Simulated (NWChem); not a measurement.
# RbBr (SMILES [Br][Rb]) at B3LYP/def2-SVP (density fitting with ahlrichs coulomb fitting, core potential)

Aim: a geometry optimisation of RbBr. 

The results are computed with NWChem 7.3.0.

2 further runs of the same task are left out: 2 set aside as unsound or not needed.

## Step 1: The system as given

The species is RbBr (2 atoms), meant as a singlet with charge 0. As SMILES, `[Br][Rb]`. Geometry: the measured bond length. The run starts from this shape.

Bond lengths: Br1–Rb2 2.945 Å.

## Step 2: A geometry optimisation at B3LYP/def2-SVP (density fitting with ahlrichs coulomb fitting, core potential)

Input file calc.nw:

```
start calc
memory total 2200 mb
geometry units angstrom
   Br       0.000000       0.000000       0.000000
   Rb       0.000000       0.000000       2.944744
end
basis spherical bse
   * library def2-SVP
end
ecp bse
   Rb library def2-SVP
end
basis "cd basis" spherical
   * library "ahlrichs coulomb fitting"
end
dft
   xc b3lyp
   grid fine
   convergence energy 1e-08
   iterations 100
   mulliken
   noprint "final vectors analysis"
end
driver
   tight
   maxiter 40
end
task dft optimize
task dft frequencies
```

Run with:

```bash
$ nwchem calc.nw > calc.out
```

What values should one expect? Wanted: total energy at the end; bond length; harmonic wavenumber; zero-point energy; ideal-gas entropy at 298.15 K.

Answer, from the run:

At B3LYP/def2-SVP (density fitting with ahlrichs coulomb fitting, core potential):

| quantity | value |
| --- | --- |
| total energy at the end | -2598.06162 Eh |
| bond length | 3.007 Å |
| harmonic wavenumber | 169 cm⁻¹ |
| zero-point energy | 1.0 kJ/mol |
| ideal-gas entropy at 298.15 K (symmetry number 1 as used) | 62.4 cal/(mol K) |

What this shows: At the final geometry: Bond lengths: Br1–Rb2 3.007 Å. The one mode is real, so the shape is a minimum at this level. The optimisation took 7 steps and changed the energy by -0.009 eV. Experiment gives 2.945 Å for the bond length (Huber and Herzberg, Constants of Diatomic Molecules), so the computed value is 0.062 Å (2.1 %) too high. The measured harmonic wavenumber is 169 cm⁻¹ (Huber and Herzberg, Constants of Diatomic Molecules); the computed value is within 1 cm⁻¹.

**Sources of the measured values.**

From Huber and Herzberg, Constants of Diatomic Molecules, for the gas: bond length 2.94474 Å; harmonic wavenumber 169.46 cm⁻¹.

The NWChem run behind this (2 atoms in its input) needed 1.9 min on one thread of Intel Xeon Platinum 8259CL (Skylake/Cascade Lake). The host was shared, so the time is rough.
